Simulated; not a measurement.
# Hf: which structure is lowest, part 2 of 3

Aim: relax 3 candidate structures of Hf by the same steps and rank them by energy.

DFT r2SCAN, scalar-relativistic, plane waves, PAW. Earlier steps stand in the parts before.

## 6. Relaxing cell and atoms (candidate B)

The input, input.yaml:

```yaml
crystal:
  lattice:
    - [-1.7674920948, 1.7674920948, 1.7674920948]
    - [1.7674920948, -1.7674920948, 1.7674920948]
    - [1.7674920948, 1.7674920948, -1.7674920948]
  atoms:
    - { symbol: Hf, position: [0.0, 0.0, 0.0] }
basis:
  ecutwfc: 500
kpoints:
  mp_grid: { grid: [16, 16, 16] }
hamiltonian:
  xc: r2scan
scf:
  occupations: { method: gaussian, width: 0.1 }
output:
  forces: true
  stress: true
  eigenvalues: true
relax:
  adjacent_minimum: "off"
  f_tol: 0.01
  max_steps: 80
  cell: { stress_tol: 0.05 }
```

The program printed:

```text
Warning: RAYON_NUM_THREADS=1 ignored (pool sized by the plan → 1); use --threads N
Engine: dft, x86_64-unknown-linux-gnu
Pseudopotentials: kind: paw
Pseudopotential: Hf, paw, valence charge 26, recommended cutoff 500 eV (meta_gga), Hf.paw
Functional definition: r2SCAN
  parameter k0 = 0.174
  parameter k1 = 0.065
  parameter a1 = 4.9479
  exchange = r2scan_x(k0 = k0, k1 = k1, a1 = a1)
  correlation = r2scan_c
Crystal: 1 atoms, lattice volume = 22.087 Å³
Basis set: ecut = 500 eV, 555 PW (Γ), exchange–correlation on 96×96×96 points (64 copies of the dense FFT grid, shifted against one another)
Bands: 17, of which v1, the nominal top of the filled ones, is band 13 counted from 1 (12 counted from 0)
Symmetry: 48 space group operations
Space group: Im-3m (ITA 229), of the structure as read, at distance tolerance 2.8e-5 Å
k-points: 145 of 4096
Non-local potential: Hf, projectors of the file, l = 0: 3, l = 1: 2, l = 2: 2, l = 3: 3
PAW form: soft (Blöchl's): semilocal exchange-correlation on the pseudo side does not see the compensation charge
PAW frozen core: Hf, regenerated for the run's functional (the file was generated under x = pbe(κ = 0.804, μ = 0.2195149727645171), c = pbe(β = 0.06672455060314922))
PAW one-centre angular grid: Hf, 974 points (default); XC on 160 Gauss nodes
Initial density: superposition of atomic densities (neutral atoms: chi_scale 0, normalization atom), corrected by the library's trained network
Initial wavefunctions: pseudopotential atomic-orbital guess
Functional: x = r2scan, c = r2scan; τ floored in thin density (d = 2e-4 eV/Å³)
SCF iter   1: F=—  HF=-15732.853573 eV  |F-HF|=—  |Δ(HF+E_count)|=         —  Δρ=6.52e-3  dr2=5.44e-3  dr2_τ=1.55e-2  ethr=1.77e-3  ⟨swp⟩=4.3  Hψ=10383  notcnv=0
preconditioner: auto → Kerker (q_TF=auto, 2.803 Å⁻¹)  [metal: Δε(μ)=0.019 eV  Ē_g=19.407 eV  σ=0.100 eV  W_gap=0.10  n_scr=12 (ndim 8)  ℏωp=38.7 eV  f_vac=0.000  D(μ)=1.60/eV (n_scr^D=18)]
SCF iter   2: F=—  HF=-15732.858512 eV  |F-HF|=—  |Δ(HF+E_count)|=   4.94e-3  Δρ=2.94e-3  dr2=9.52e-4  dr2_τ=7.68e-4  ethr=2.09e-5  ⟨swp⟩=3.1  Hψ=6760  notcnv=0  defer=16
SCF iter   3: F=—  HF=-15732.858157 eV  |F-HF|=—  |Δ(HF+E_count)|=   3.56e-4  Δρ=2.27e-3  dr2=5.79e-4  dr2_τ=9.48e-5  ethr=3.66e-6  ⟨swp⟩=2.2  Hψ=4492  notcnv=0  defer=17
SCF iter   4: F=—  HF=-15732.858540 eV  |F-HF|=—  |Δ(HF+E_count)|=   3.83e-4  Δρ=4.27e-4  dr2=2.47e-5  dr2_τ=3.83e-6  ethr=2.23e-6  ⟨swp⟩=2.0  Hψ=4330  notcnv=0  defer=17
SCF iter   5: F=—  HF=-15732.858528 eV  |F-HF|=—  |Δ(HF+E_count)|=   1.23e-5  Δρ=1.55e-4  dr2=5.62e-6  dr2_τ=4.00e-7  ethr=9.51e-8  ⟨swp⟩=2.0  Hψ=4333  notcnv=0  defer=17
SCF iter   6: F=—  HF=-15732.858529 eV  |F-HF|=—  |Δ(HF+E_count)|=   8.74e-7  Δρ=4.08e-5  dr2=3.12e-7  dr2_τ=7.10e-9  ethr=2.16e-8  ⟨swp⟩=2.1  Hψ=3990  notcnv=0  defer=17
SCF iter   7: F=-15732.858529 eV  HF=-15732.858529 eV  |F-HF|=5.60e-9  |Δ(HF+E_count)|=   9.20e-8  Δρ=1.03e-5  dr2=1.74e-8  dr2_τ=8.08e-10  ethr=3.85e-10  ⟨swp⟩=5.8  Hψ=11337  notcnv=0
SCF 1 converged in 7 iterations: F = -15732.858529 eV  dr2 = 1.74e-8
relax step   1: F+E_penalty+E_count = -15732.85852881 eV  Δ(F+E_penalty+E_count) = +0.000e0 eV  max|allowed force component| = 0.000e0 eV/Å  Δτ_max = 0.0000 Å  P = +0.230 GPa  Ω = 22.087 Å³  (7 SCF iters, dr2 threshold 1.00e-7 eV, accepted)
Crystal: 1 atoms, lattice volume = 22.191 Å³
Initial density: handed on by an earlier stage of this run
Initial wavefunctions: those handed on with the density
iter 1 solved again at ethr=6.56e-8 eV; its pass at ethr=3.10e-3 eV (dr2=1.71e-5 eV) is discarded
SCF iter   1: F=—  HF=-15732.858034 eV  |F-HF|=—  |Δ(HF+E_count)|=         —  Δρ=3.26e-4  dr2=1.55e-5  dr2_τ=3.61e-4  ethr=6.56e-8  ⟨swp⟩=2.0  Hψ=12996  notcnv=0
preconditioner: auto → Kerker (q_TF=auto, 2.801 Å⁻¹)  [metal: Δε(μ)=0.008 eV  Ē_g=19.174 eV  σ=0.100 eV  W_gap=0.05  n_scr=12 (ndim 8)  ℏωp=38.6 eV  f_vac=0.000  D(μ)=1.77/eV (n_scr^D=18)]
SCF iter   2: F=—  HF=-15732.858514 eV  |F-HF|=—  |Δ(HF+E_count)|=   4.80e-4  Δρ=8.13e-5  dr2=1.06e-6  dr2_τ=8.46e-7  ethr=5.98e-8  ⟨swp⟩=2.5  Hψ=4440  notcnv=0
SCF iter   3: F=—  HF=-15732.858515 eV  |F-HF|=—  |Δ(HF+E_count)|=   6.60e-7  Δρ=4.35e-5  dr2=4.26e-7  dr2_τ=1.44e-8  ethr=3.85e-10  ⟨swp⟩=5.9  Hψ=11396  notcnv=0
SCF iter   4: F=-15732.858514 eV  HF=-15732.858514 eV  |F-HF|=2.92e-9  |Δ(HF+E_count)|=   8.34e-8  Δρ=6.60e-6  dr2=8.76e-9  dr2_τ=5.65e-9  ethr=3.85e-10  ⟨swp⟩=3.0  Hψ=9541  notcnv=0
SCF 2 converged in 4 iterations: F = -15732.858514 eV  dr2 = 8.76e-9
relax step   2: F+E_penalty+E_count = -15732.85851444 eV  Δ(F+E_penalty+E_count) = +1.437e-5 eV  max|allowed force component| = 0.000e0 eV/Å  Δτ_max = 0.0000 Å  P = -0.235 GPa  Ω = 22.191 Å³  energy of the carried Pulay correction = -1.195e-5 eV  (4 SCF iters, dr2 threshold 1.00e-7 eV, rejected (line search))
Crystal: 1 atoms, lattice volume = 22.138 Å³
iter 1 solved again at ethr=1.45e-8 eV; its pass at ethr=3.10e-3 eV (dr2=3.78e-6 eV) is discarded
SCF iter   1: F=—  HF=-15732.858434 eV  |F-HF|=—  |Δ(HF+E_count)|=         —  Δρ=1.56e-4  dr2=3.45e-6  dr2_τ=9.25e-5  ethr=1.45e-8  ⟨swp⟩=2.0  Hψ=12997  notcnv=0
preconditioner: auto → Kerker (q_TF=auto, 2.802 Å⁻¹)  [metal: Δε(μ)=0.020 eV  Ē_g=19.174 eV  σ=0.100 eV  W_gap=0.11  n_scr=12 (ndim 8)  ℏωp=38.7 eV  f_vac=0.000  D(μ)=1.73/eV (n_scr^D=18)]
SCF iter   2: F=—  HF=-15732.858559 eV  |F-HF|=—  |Δ(HF+E_count)|=   1.24e-4  Δρ=3.82e-5  dr2=1.96e-7  dr2_τ=2.08e-7  ethr=1.33e-8  ⟨swp⟩=2.5  Hψ=4451  notcnv=0
SCF iter   3: F=—  HF=-15732.858559 eV  |F-HF|=—  |Δ(HF+E_count)|=   6.55e-7  Δρ=2.08e-5  dr2=9.29e-8  dr2_τ=3.55e-9  ethr=7.52e-10  ⟨swp⟩=2.0  Hψ=4351  notcnv=0
SCF iter   4: F=—  HF=-15732.858559 eV  |F-HF|=—  |Δ(HF+E_count)|=   2.21e-9  Δρ=3.92e-6  dr2=3.17e-9  dr2_τ=2.01e-9  ethr=3.57e-10  ⟨swp⟩=2.0  Hψ=4345  notcnv=0
SCF iter   5: F=—  HF=-15732.858559 eV  |F-HF|=—  |Δ(HF+E_count)|=   5.96e-9  Δρ=2.61e-6  dr2=1.25e-9  dr2_τ=7.36e-11  ethr=1.22e-11  ⟨swp⟩=2.9  Hψ=4882  notcnv=0
SCF iter   6: F=—  HF=-15732.858559 eV  |F-HF|=—  |Δ(HF+E_count)|=  5.82e-10  Δρ=1.34e-6  dr2=4.50e-10  dr2_τ=2.37e-11  ethr=4.81e-12  ⟨swp⟩=2.0  Hψ=4347  notcnv=0
SCF iter   7: F=—  HF=-15732.858559 eV  |F-HF|=—  |Δ(HF+E_count)|=  9.09e-12  Δρ=7.36e-7  dr2=9.21e-11  dr2_τ=4.08e-12  ethr=1.73e-12  ⟨swp⟩=2.0  Hψ=4353  notcnv=0
SCF iter   8: F=—  HF=-15732.858559 eV  |F-HF|=—  |Δ(HF+E_count)|=  2.73e-11  Δρ=4.89e-7  dr2=3.81e-11  dr2_τ=1.92e-12  ethr=1.00e-12  ⟨swp⟩=2.2  Hψ=4314  notcnv=0
SCF iter   9: F=—  HF=-15732.858559 eV  |F-HF|=—  |Δ(HF+E_count)|=  1.82e-11  Δρ=2.82e-7  dr2=1.33e-11  dr2_τ=7.07e-13  ethr=1.00e-12  ⟨swp⟩=1.0  Hψ=2465  notcnv=0
SCF iter  10: F=-15732.858559 eV  HF=-15732.858559 eV  |F-HF|=3.64e-12  |Δ(HF+E_count)|=  1.82e-12  Δρ=1.75e-8  dr2=4.51e-14  dr2_τ=9.31e-15  ethr=1.00e-12  ⟨swp⟩=5.0  Hψ=10309  notcnv=0
SCF 3 converged in 10 iterations: F = -15732.858559 eV  dr2 = 4.51e-14
relax step   3: F+E_penalty+E_count = -15732.85855928 eV  Δ(F+E_penalty+E_count) = -3.047e-5 eV  max|allowed force component| = 0.000e0 eV/Å  Δτ_max = 0.0000 Å  P = -0.001 GPa  Ω = 22.138 Å³  energy of the carried Pulay correction = -5.905e-6 eV  (10 SCF iters, accepted)
Initial wavefunctions: pseudopotential atomic-orbital guess (no wavefunctions were taken with the density)
iter 1 solved again at ethr=3.64e-9 eV; its pass at ethr=3.10e-3 eV (dr2=9.47e-7 eV) is discarded
SCF iter   1: F=—  HF=-15732.858566 eV  |F-HF|=—  |Δ(HF+E_count)|=         —  Δρ=2.49e-6  dr2=1.49e-10  dr2_τ=1.87e-9  ethr=3.64e-9  ⟨swp⟩=3.5  Hψ=18183  notcnv=0
preconditioner: auto → Kerker (q_TF=auto, 2.802 Å⁻¹)  [metal: Δε(μ)=0.021 eV  Ē_g=19.176 eV  σ=0.100 eV  W_gap=0.12  n_scr=12 (ndim 8)  ℏωp=38.7 eV  f_vac=0.000  D(μ)=1.74/eV (n_scr^D=18)]
SCF iter   2: F=—  HF=-15732.858566 eV  |F-HF|=—  |Δ(HF+E_count)|=  7.46e-10  Δρ=1.33e-6  dr2=4.35e-11  dr2_τ=6.66e-11  ethr=1.00e-12  ⟨swp⟩=2.6  Hψ=4597  notcnv=0
SCF iter   3: F=—  HF=-15732.858566 eV  |F-HF|=—  |Δ(HF+E_count)|=  9.82e-11  Δρ=2.22e-7  dr2=5.96e-12  dr2_τ=2.35e-12  ethr=1.00e-12  ⟨swp⟩=4.4  Hψ=12903  notcnv=0
SCF iter   4: F=-15732.858566 eV  HF=-15732.858566 eV  |F-HF|=3.64e-12  |Δ(HF+E_count)|=    0.00e0  Δρ=8.38e-8  dr2=8.58e-13  dr2_τ=2.82e-13  ethr=1.00e-12  ⟨swp⟩=5.3  Hψ=10183  notcnv=0
SCF 4 converged in 4 iterations: F = -15732.858566 eV  dr2 = 8.58e-13
relax step   4: F+E_penalty+E_count = -15732.85856595 eV  Δ(F+E_penalty+E_count) = -6.668e-6 eV  max|allowed force component| = 0.000e0 eV/Å  Δτ_max = 0.0000 Å  P = -0.001 GPa  Ω = 22.138 Å³  stress off target by 8.26e-4 GPa  SCF on the basis re-selected at this cell (its energy is not comparable with the rows above)  (4 SCF iters)
basis re-selected at this cell: Δ(F+E_penalty+E_count) = -6.668e-6 eV, ΔP = +0.000 GPa vs the last step (what re-selecting the basis moved, of the pressure what is left beyond the Pulay correction that the steps carried, after the strain that the cell walked since its last selection, with what the two solves' SCF thresholds leave and, on support functions, any second-order correction that the steps lacked; it is no measure of the basis error at this ecutwfc). This SCF's stress stands 8.26e-4 GPa from its target on what of the cell is left free (relax.cell.stress_tol is 5.00e-2 GPa) and its largest allowed force component is 0.00e0 eV/Å (relax.f_tol is 1.00e-2 eV/Å): within both
SCF converged after 4 iterations
Free energy (F): -15732.858566 eV
Harris-Foulkes:  -15732.858566 eV  (|F-HF|=3.64e-12)
Internal energy: -15732.849877 eV  (E = F + TS)
E sigma→0 (E₀):  -15732.854221 eV
Entropy (-TS):   -0.008689 eV (-8.689 meV/atom)
Fermi energy:    19.685832 eV
--- Per-component energies (eV) ---
  E_band       = 27.085092
  E_kinetic    = 425.040760
  E_local      = -5043.293350  (includes V_loc(G=0)·N_el)
  E_nonlocal   = -1248.823430
  E_hartree    = 2376.163470
  E_xc         = -283.349342
  E_vxc        = -293.388616  (∫ρ·V_xc dr)
  E_paw        = -6952.163786  (= ΣΔE_a)
  E_vpaw       = 1420.685441  (= ΣTr[D̂ρ^β])
  E_aug_tail   = -0.000001  (compensation charges beyond the density's cutoff)
  E_vtau       = 14.537433  (kinetic-family band-sum trace: ∫τ·v_τ [+ j·A + Jᵃ·Aᵃ] dr)
  E_ewald      = -5006.745719
  E_core_change = 0.321522  (= ΣΔE_core)
  E_smearing   = -0.008689  (= −TS)
  E_closure    = 0.000000  (closes the sum)
  Σ components = -15732.858566   (vs F -15732.858566, Δ=0.00e0)
--- Forces (eV/Å), atoms counted from 1 ---
  atom   1  Hf     0.00000000    -0.00000000     0.00000000
  max |Σ_I F_I| component: 3.58e-29 eV/Å
--- Stress (GPa, compression-positive) ---
       -0.000826       0.000000       0.000000
       -0.000000      -0.000826      -0.000000
        0.000000      -0.000000      -0.000826
  P = ⅓ Tr σ = -0.0008 GPa (-0.008 kbar)
--- Band table (eV; the first three rows and the last of 145) ---
  k-point 0: bands = ["-43.5961", "-11.1885", "-11.1885", "-11.1885", "7.9804", "7.9804", "7.9804", "8.0615", "8.0615", "8.0615", "8.0904", "12.2752", "21.4464", "21.4464", "21.4464", "24.3099", "24.3099"]
  k-point 1: bands = ["-43.5932", "-11.2244", "-11.1995", "-11.1887", "7.9814", "7.9826", "7.9826", "8.0594", "8.0607", "8.0608", "8.0876", "12.4275", "21.3356", "21.4015", "21.5957", "24.1300", "24.3076"]
  k-point 2: bands = ["-43.5849", "-11.3255", "-11.2305", "-11.1893", "7.9841", "7.9889", "7.9890", "8.0538", "8.0577", "8.0587", "8.0809", "12.8689", "21.0382", "21.2090", "22.0379", "23.8051", "24.3135"]
  k-point 144: bands = ["-43.4626", "-11.7963", "-11.7963", "-11.7963", "7.9650", "8.0177", "8.0177", "8.0177", "8.0688", "8.0688", "8.0688", "16.9236", "16.9236", "26.8517", "26.8517", "26.8517", "27.3166"]
--- Relaxed structure (3 steps of the walk, 2 accepted, 1 SCFs on fresh bases) ---
  F+E_penalty+E_count = -15732.85856595 eV   max|allowed force component| = 0.000e0 eV/Å   (the final SCF, on the basis selected at the relaxed cell)
  cell:  # Å, volume = 22.1380 Å³
    - [-1.768857652946316, 1.768857652946316, 1.768857652946316]
    - [1.768857652946316, -1.768857652946316, 1.768857652946316]
    - [1.768857652946316, 1.768857652946316, -1.768857652946316]
  atoms:
    - { symbol: Hf, position: [0.0, 0.0, 0.0] }
```

Run time: 17 s. Hardware: 1 thread of an x86-64 CPU, shared host; peak memory 0.48 GiB.

Relaxation path:

| step | energy from step 1 (eV/cell) | largest force component (eV/Å) | pressure (GPa) | volume (Å³) |
| --- | --- | --- | --- | --- |
| 1 | 0.0000 | 0.0000 | 0.23 | 22.09 |
| 2 | 0.0000 | 0.0000 | -0.23 | 22.19 |
| 3 | 0.0000 | 0.0000 | 0.00 | 22.14 |
| 4 | 0.0000 | 0.0000 | 0.00 | 22.14 |

Step 1 is the start. Step 4 repeats the geometry before it on a plane-wave basis chosen anew for that cell, so its energy need not be comparable with the rows above.

Lengths and angles in the start's conventional setting:

|  | before | after | change |
| --- | --- | --- | --- |
| a (Å) | 3.535 | 3.538 | +0.1 % |
| b (Å) | 3.535 | 3.538 | +0.1 % |
| c (Å) | 3.535 | 3.538 | +0.1 % |
| volume (Å³/atom) | 22.09 | 22.14 | +0.2 % |
| shortest distance (Å) | 3.061 | 3.064 | +0.1 % |
| space group (0.01 Å) | Im-3m | Im-3m | same |

The run keeps the 48 symmetry operations of the start, so it could not have lowered the symmetry.

## 7. Candidate C: indium (bct) type (I4/mmm, No. 139)

The structure is tetragonal, space group I4/mmm (No. 139). The conventional cell has a = 3.123 Å, b = 3.123 Å, c = 4.751 Å, α = 90.00°, β = 90.00°, γ = 90.00°. Hf (site symmetry 4/mmm) has 12 Hf at 3.12 to 3.24 Å as nearest neighbours.

```
Hf
1.0
    -1.56140    1.56140    2.37545
     1.56140   -1.56140    2.37545
     1.56140    1.56140   -2.37545
Hf
1
Direct
  0.00000 0.00000 0.00000
```

## 8. A first look at the start (candidate C)

The input, input.yaml:

```yaml
crystal:
  lattice:
    - [-1.5614040564, 1.5614040564, 2.375448492]
    - [1.5614040564, -1.5614040564, 2.375448492]
    - [1.5614040564, 1.5614040564, -2.375448492]
  atoms:
    - { symbol: Hf, position: [0.0, 0.0, 0.0] }
basis:
  ecutwfc: 500
kpoints:
  mp_grid: { grid: [8, 8, 8] }
hamiltonian:
  xc: r2scan
scf:
  occupations: { method: gaussian, width: 0.1 }
  lower_state_search: "off"
output:
  forces: true
  stress: true
  eigenvalues: true
```

The program printed, shortened:

```text
[...]
SCF converged after 7 iterations
Free energy (F): -15732.956726 eV
[...]
E sigma→0 (E₀):  -15732.953995 eV
Entropy (-TS):   -0.005462 eV (-5.462 meV/atom)
Fermi energy:    18.859561 eV
[...]
--- Forces (eV/Å), atoms counted from 1 ---
  atom   1  Hf     0.00000000     0.00000000     0.00000000
[...]
--- Stress (GPa, compression-positive) ---
       -1.160164      -0.000000       0.000000
       -0.000000      -1.160164       0.000000
        0.000000      -0.000000      -5.252353
  P = ⅓ Tr σ = -2.5242 GPa (-25.242 kbar)
--- Band table (eV; the first three rows and the last of 59) ---
  k-point 0: bands = ["-44.7164", "-12.3500", "-12.3381", "-12.3381", "6.8540", "6.8717", "6.8801", "6.8801", "6.9432", "6.9476", "6.9476", "11.4361", "19.8833", "20.7384", "20.7384", "22.6175", "23.8799"]
[...]
```

It took 2.5 s on 1 thread of an x86-64 CPU, shared host; peak memory 0.41 GiB.

The probe gives pressure -2.5 GPa, largest force 0.00 eV/Å, gap on this mesh none (metal). By this gap the next run takes a mesh of 18×18×18.

(Continued in part 3 of 3.)
